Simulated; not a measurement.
# Ir: normal modes and further scans, part 2 of 2

This session takes Ir and sets out to get the zone-centre phonons and freeze in mode 4 at growing amplitude.

DFT PBE, scalar-relativistic, plane waves, PAW. Earlier steps stand in the parts before.

### 9 At x = 0.263 Å

Input file input.yaml:

```yaml
crystal:
  lattice:
    - [0.0, -1.9197, -1.9197]
    - [-1.9197, 0.0, -1.9197]
    - [1.9197, 1.9197, -3.8394]
  atoms:
    - { symbol: Ir, position: [0.5558282294, 0.5558282294, 0.4999870631] }
    - { symbol: Ir, position: [-0.0558282294, -0.0558282294, 1.29369e-05] }
basis:
  ecutwfc: 420
kpoints:
  mp_grid: { grid: [24, 24, 20] }
hamiltonian:
  xc: pbe
scf:
  occupations: { method: gaussian, width: 0.15 }
output:
  forces: true
  stress: true
  eigenvalues: true
  write_density: true
  write_potential: true
  elf: true
  volumetric_format: npy
```

The run is started by

```bash
> dft run input.yaml --threads 2 --pin off --max-ram 5120MiB --backend cpu --events-out ev --progress --plain --runs-dir out
```

The log of the run:

```text
[... 29 lines left out ...]
SCF 1 converged in 7 iterations: F = -23870.055294 eV  dr2 = 2.94e-9
SCF converged after 7 iterations
Free energy (F): -23870.055294 eV
Harris-Foulkes:  -23870.055294 eV  (|F-HF|=2.03e-9)
Internal energy: -23870.031123 eV  (E = F + TS)
E sigma→0 (E₀):  -23870.043208 eV
Entropy (-TS):   -0.024170 eV (-12.085 meV/atom)
Fermi energy:    25.786568 eV
--- Per-component energies (eV) ---
  E_band       = -164.515220
  E_kinetic    = 1249.101252
  E_local      = -2149.905222  (includes V_loc(G=0)·N_el)
  E_nonlocal   = 146.042466
  E_hartree    = 828.063212
  E_xc         = -536.890593
  E_vxc        = -601.484956  (∫ρ·V_xc dr)
  E_paw        = -18447.315913  (= ΣΔE_a)
  E_vpaw       = -464.395710  (= ΣTr[D̂ρ^β])
  E_aug_tail   = 0.000119  (compensation charges beyond the density's cutoff)
  E_ewald      = -4959.126445
  E_smearing   = -0.024170  (= −TS)
  E_closure    = 0.000000  (closes the sum)
  Σ components = -23870.055294   (vs F -23870.055294, Δ=0.00e0)
--- Forces (eV/Å), atoms counted from 1 ---
  atom   1  Ir     1.13142852     1.13142852     0.88083277
  atom   2  Ir    -1.13142852    -1.13142852    -0.88083277
  max |Σ_I F_I| component: 2.22e-16 eV/Å
--- Stress (GPa, compression-positive) ---
       23.561849      16.503666      -1.948487
       16.503666      23.561849      -1.948487
       -1.948490      -1.948490      10.694356
  P = ⅓ Tr σ = 19.2727 GPa (192.727 kbar)
--- Band table (eV; the first three rows and the last of 3014) ---
  k-point 0: bands = ["-67.0226", "-66.9319", "-24.4783", "-23.6297", "-23.5405", "-23.5127", "-23.4776", "-23.4377", "14.7237", "17.8989", "21.1380", "21.9561", "22.2530", "22.2663", "22.3874", "24.3639", "24.6301", "25.0946", "25.4871", "26.1452", "33.4064"]
  k-point 1: bands = ["-67.0220", "-66.9324", "-24.4726", "-23.6305", "-23.5397", "-23.5160", "-23.4784", "-23.4399", "14.7523", "17.8945", "21.1154", "21.9399", "22.2563", "22.2831", "22.4147", "24.3305", "24.6145", "24.9811", "25.5243", "26.1643", "33.5436"]
  k-point 2: bands = ["-67.0204", "-66.9341", "-24.4555", "-23.6328", "-23.5374", "-23.5275", "-23.4811", "-23.4444", "14.8376", "17.8811", "21.0526", "21.9076", "22.2449", "22.3561", "22.4707", "24.2382", "24.5657", "24.6943", "25.6087", "26.2148", "33.9313"]
  k-point 3013: bands = ["-66.9682", "-66.8986", "-24.3468", "-24.1388", "-23.9654", "-23.7518", "-23.7116", "-23.5035", "18.2539", "18.8305", "19.2880", "20.5232", "23.1972", "23.3769", "23.4738", "24.0481", "26.6360", "27.2889", "28.4876", "30.3642", "32.3254"]
```

It took 54 s on 2 threads of Intel Xeon at 2.70GHz, shared host; peak memory 1.5 GiB.

The maps below are laid out on this run's own conventional cell (a, b, c = 4.702, 2.715, 4.702 Å).

Density in a lattice plane of the grid's cell (edges 4.70 and 4.70 Å, at 0.000 of the third edge), which holds Ir.

Values in e/Å³, 12 rows by 12 columns:
```
7.92 7.28 2.71 0.55 0.29 0.32 0.40 0.39 0.32 0.34 0.81 4.22
2.62 1.73 0.60 0.26 0.23 0.30 0.37 0.35 0.28 0.29 0.56 1.63
0.57 0.43 0.25 0.19 0.25 0.43 0.57 0.49 0.33 0.26 0.33 0.49
0.37 0.30 0.23 0.26 0.60 1.73 2.62 1.63 0.56 0.29 0.28 0.35
0.40 0.32 0.29 0.55 2.71 7.28 7.92 4.22 0.81 0.34 0.32 0.39
0.42 0.34 0.38 1.15 6.11 9.00 8.86 3.90 0.67 0.34 0.36 0.44
0.34 0.31 0.43 1.48 5.86 8.10 6.07 1.48 0.40 0.29 0.33 0.38
0.27 0.31 0.46 1.00 2.23 2.53 1.24 0.44 0.24 0.22 0.24 0.27
0.35 0.52 0.67 0.74 0.67 0.52 0.35 0.25 0.20 0.19 0.20 0.25
1.24 2.53 2.23 1.00 0.46 0.31 0.27 0.27 0.24 0.22 0.24 0.44
6.07 8.10 5.86 1.48 0.43 0.31 0.34 0.38 0.33 0.29 0.40 1.48
8.86 9.00 6.11 1.15 0.38 0.34 0.42 0.44 0.36 0.34 0.67 3.90
```
Columns run along the first of these edges and rows up along the second, over one cell in 12 and 12 even steps from the bottom left corner. Atoms in the plane (fractional): Ir at (0.44, 0.50), Ir at (0.06, 0.00).

ELF in the same plane.

Ten even steps from ' ' (0.16) to '@' (0.68):
```
##++##@@@@++::::::::::::--------::::::::::++@@@@
@@@@@@@@**--........::::::--::::::::::..::++@@@@
######++--..........::::----::::::::......--**##
------::..        ..::::::::::..............::--
..::::..          ..::::......  ..........  ....
::::::..        ..::--------::..............::::
--::::..........--++########**--......::::::::--
::::::........--**@@@@@@@@@@@@++::..::::::::::--
--::::::::::::++@@@@##++##@@@@++::::::::::------
----::::::..--##@@%%--::**@@%%==::::::::--------
----::::....==%%@@%%****@@@@##--..::::::--------
::::::::::::==##@@@@@@@@@@%%==::......::::------
::::::::::::==**########**==::............::::::
::::::::--======--------::::....          ......
::......::======::......::....              ....
::--------======--::::::::......          ....::
**########**==::::::::::::::::::............::==
@@@@@@@@@@##==::::::::::::------::::......::==%%
@@****%%@@%%==....::::------------::::::..--##@@
**::--%%@@##--..::::::------------::::::::==%%@@
```
Columns run along the first of these edges and rows up along the second, over one cell in 24 and 20 even steps from the bottom left corner. Atoms in the plane (fractional): Ir at (0.44, 0.50), Ir at (0.06, 0.00).

Both are smooth fields of the valence electrons: close to the nuclei they are not physical.

### 10 Point x = 0.188 Å

Input file input.yaml:

```yaml
crystal:
  lattice:
    - [0.0, -1.9197, -1.9197]
    - [-1.9197, 0.0, -1.9197]
    - [1.9197, 1.9197, -3.8394]
  atoms:
    - { symbol: Ir, position: [0.5398773067, 0.5398773067, 0.4999907594] }
    - { symbol: Ir, position: [-0.0398773067, -0.0398773067, 9.2406e-06] }
basis:
  ecutwfc: 420
kpoints:
  mp_grid: { grid: [24, 24, 20] }
hamiltonian:
  xc: pbe
scf:
  occupations: { method: gaussian, width: 0.15 }
output:
  forces: true
  stress: true
  eigenvalues: true
```

The run is started by

```bash
> dft run input.yaml --threads 2 --pin off --max-ram 5120MiB --backend cpu --events-out ev --progress --plain --runs-dir out
```

The log of the run (excerpt; [...] marks lines left out):

```text
[...]
SCF converged after 7 iterations
Free energy (F): -23870.294214 eV
[...]
E sigma→0 (E₀):  -23870.281967 eV
Entropy (-TS):   -0.024493 eV (-12.247 meV/atom)
Fermi energy:    25.842419 eV
[...]
--- Forces (eV/Å), atoms counted from 1 ---
  atom   1  Ir     0.82255770     0.82255770     1.03459532
  atom   2  Ir    -0.82255770    -0.82255770    -1.03459532
[...]
--- Stress (GPa, compression-positive) ---
       17.432047       9.320824      -0.733666
        9.320824      17.432047      -0.733666
       -0.733667      -0.733667       9.496754
  P = ⅓ Tr σ = 14.7869 GPa (147.869 kbar)
--- Band table (eV; the first three rows and the last of 3014) ---
  k-point 0: bands = ["-67.0384", "-66.9595", "-24.4157", "-23.6359", "-23.5745", "-23.5350", "-23.5028", "-23.4945", "14.7123", "17.8182", "21.5160", "21.8932", "22.0844", "22.1101", "22.2426", "24.4725", "24.5029", "25.0667", "25.9837", "26.4225", "33.2386"]
[...]
```

Wall time 36 s (2 threads of Intel Xeon at 2.70GHz, shared host); peak memory 1.5 GiB.

### 11 Point x = 0.113 Å

Changes to input.yaml since step 10:

```diff
@@ -6,4 +6,4 @@
   atoms:
-    - { symbol: Ir, position: [0.5398773067, 0.5398773067, 0.4999907594] }
-    - { symbol: Ir, position: [-0.0398773067, -0.0398773067, 9.2406e-06] }
+    - { symbol: Ir, position: [0.523926384, 0.523926384, 0.4999944556] }
+    - { symbol: Ir, position: [-0.023926384, -0.023926384, 5.5444e-06] }
 basis:
```

The run is started by

```bash
> dft run input.yaml --threads 2 --pin off --max-ram 5120MiB --backend cpu --events-out ev --progress --plain --runs-dir out
```

The log of the run (excerpt; [...] marks lines left out):

```text
Warning: RAYON_NUM_THREADS=2 ignored (pool sized by the plan → 2); use --threads N
[...]
Pseudopotentials: kind: paw
Pseudopotential: Ir, paw, valence charge 17, recommended cutoff 420 eV (normal), Ir.paw
Functional definition: PBE
[...]
Crystal: 2 atoms, lattice volume = 28.298 Å³
Basis set: ecut = 420 eV, 555 PW (Γ), exchange–correlation on 40×40×64 points (8 copies of the dense FFT grid, shifted against one another)
Bands: 21, of which v1, the nominal top of the filled ones, is band 17 counted from 1 (16 counted from 0)
Symmetry: 4 space group operations
Space group: C2/m (ITA 12), of the structure as read, at distance tolerance 3.0e-5 Å
k-points: 3014 of 11520
[...]
SCF iter   1: F=—  HF=-23870.487355 eV  |F-HF|=—  |Δ(HF+E_count)|=         —  Δρ=5.32e-3  dr2=1.65e-3  ethr=1.77e-3  ⟨swp⟩=4.4  Hψ=237287  notcnv=0
[...]
SCF iter   6: F=-23870.490769 eV  HF=-23870.490769 eV  |F-HF|=3.89e-8  |Δ(HF+E_count)|=   2.92e-8  Δρ=1.08e-5  dr2=5.40e-8  ethr=2.94e-10  ⟨swp⟩=4.3  Hψ=210913  notcnv=0
[...]
SCF converged after 6 iterations
Free energy (F): -23870.490769 eV
[...]
E sigma→0 (E₀):  -23870.479263 eV
Entropy (-TS):   -0.023012 eV (-11.506 meV/atom)
Fermi energy:    25.833862 eV
[...]
--- Forces (eV/Å), atoms counted from 1 ---
  atom   1  Ir     0.47153305     0.47153305     0.80292079
  atom   2  Ir    -0.47153305    -0.47153305    -0.80292079
[...]
--- Stress (GPa, compression-positive) ---
       12.333487       3.445197      -0.045279
        3.445197      12.333487      -0.045279
       -0.045287      -0.045287       9.030507
  P = ⅓ Tr σ = 11.2325 GPa (112.325 kbar)
--- Band table (eV; the first three rows and the last of 3014) ---
  k-point 0: bands = ["-67.0464", "-66.9757", "-24.3576", "-23.6407", "-23.6218", "-23.5328", "-23.5241", "-23.5207", "14.7039", "17.7553", "21.7848", "21.8502", "21.9256", "21.9998", "22.0635", "24.5447", "24.5684", "25.0545", "26.4310", "26.6201", "33.1494"]
[...]
```

It took 37 s on 2 threads of Intel Xeon at 2.70GHz, shared host; peak memory 1.6 GiB.

### 12 Point x = 0.037 Å

Changes to input.yaml since step 11:

```diff
@@ -6,4 +6,4 @@
   atoms:
-    - { symbol: Ir, position: [0.523926384, 0.523926384, 0.4999944556] }
-    - { symbol: Ir, position: [-0.023926384, -0.023926384, 5.5444e-06] }
+    - { symbol: Ir, position: [0.5079754613, 0.5079754613, 0.4999981519] }
+    - { symbol: Ir, position: [-0.0079754613, -0.0079754613, 1.8481e-06] }
 basis:
```

The run is started by

```bash
> dft run input.yaml --threads 2 --pin off --max-ram 5120MiB --backend cpu --events-out ev --progress --plain --runs-dir out
```

The log of the run (excerpt; [...] marks lines left out):

```text
Warning: RAYON_NUM_THREADS=2 ignored (pool sized by the plan → 2); use --threads N
[...]
Pseudopotentials: kind: paw
Pseudopotential: Ir, paw, valence charge 17, recommended cutoff 420 eV (normal), Ir.paw
Functional definition: PBE
[...]
Crystal: 2 atoms, lattice volume = 28.298 Å³
Basis set: ecut = 420 eV, 555 PW (Γ), exchange–correlation on 40×40×64 points (8 copies of the dense FFT grid, shifted against one another)
Bands: 21, of which v1, the nominal top of the filled ones, is band 17 counted from 1 (16 counted from 0)
Symmetry: 4 space group operations
Space group: C2/m (ITA 12), of the structure as read, at distance tolerance 3.0e-5 Å
k-points: 3014 of 11520
[...]
SCF iter   1: F=—  HF=-23870.593320 eV  |F-HF|=—  |Δ(HF+E_count)|=         —  Δρ=4.12e-3  dr2=7.16e-4  ethr=1.77e-3  ⟨swp⟩=4.4  Hψ=237081  notcnv=0
[...]
SCF iter   6: F=-23870.596498 eV  HF=-23870.596498 eV  |F-HF|=7.80e-9  |Δ(HF+E_count)|=   1.08e-8  Δρ=3.60e-6  dr2=9.22e-9  ethr=1.52e-10  ⟨swp⟩=2.3  Hψ=219869  notcnv=0
[...]
SCF converged after 6 iterations
Free energy (F): -23870.596498 eV
[...]
E sigma→0 (E₀):  -23870.586133 eV
Entropy (-TS):   -0.020731 eV (-10.365 meV/atom)
Fermi energy:    25.817776 eV
[...]
--- Forces (eV/Å), atoms counted from 1 ---
  atom   1  Ir     0.14758057     0.14758057     0.28976603
  atom   2  Ir    -0.14758057    -0.14758057    -0.28976603
[...]
--- Stress (GPa, compression-positive) ---
        9.439499       0.406735      -0.002668
        0.406735       9.439499      -0.002668
       -0.002669      -0.002669       9.046207
  P = ⅓ Tr σ = 9.3084 GPa (93.084 kbar)
--- Band table (eV; the first three rows and the last of 3014) ---
  k-point 0: bands = ["-67.0497", "-66.9831", "-24.3255", "-23.6454", "-23.6435", "-23.5344", "-23.5333", "-23.5310", "14.6994", "17.7206", "21.8283", "21.8370", "21.9185", "21.9412", "21.9492", "24.6163", "24.6212", "25.0495", "26.6981", "26.7210", "33.1138"]
[...]
```

Run time: 32 s. Hardware: 2 threads of Intel Xeon at 2.70GHz, shared host; peak memory 1.6 GiB.

### 13 The scan collected

Collected from the runs (energy zero: the undisturbed cell):

| x (Å) | ΔE (meV/cell) | force along the mode (eV/Å) | pressure (GPa) |
| --- | --- | --- | --- |
| -0.300 | 681.1 | 3.483 | 21.7 |
| -0.150 | 208.4 | 2.654 | 12.8 |
| 0.000 | 0.0 | 0.000 | 9.1 |
| 0.037 | 13.4 | -0.714 | 9.3 |
| 0.075 | 53.4 | -1.415 | 10.0 |
| 0.113 | 119.1 | -2.081 | 11.2 |
| 0.188 | 315.7 | -3.033 | 14.8 |
| 0.225 | 433.1 | -3.200 | 17.0 |
| 0.263 | 554.6 | -3.286 | 19.3 |

Not run, since symmetry makes them alike: 0.300 repeats -0.300, -0.225 repeats 0.225, 0.150 repeats -0.150, -0.075 repeats 0.075. Energy, pressure and gap are the same there.

### 14 Outcome

What follows sums up all 2 parts.

```
                                                               quantity                 value
                                                                  modes  6 from 0 to 205 cm⁻¹
                   harmonic wavenumber of the mode (frozen normal mode)              116 cm⁻¹
the same from the force at an amplitude of 0.037 Å (frozen normal mode)              116 cm⁻¹
```

Normal modes: the cell is stable against its own zone-centre modes, which says nothing of other wave vectors. Frozen normal mode: the force at the smallest amplitude gives 116 cm⁻¹ against 116 cm⁻¹ from the phonon run, so the curve is close to a parabola there. No sampled point lies below the undisturbed cell. The runs treat Ir without spin-orbit coupling.
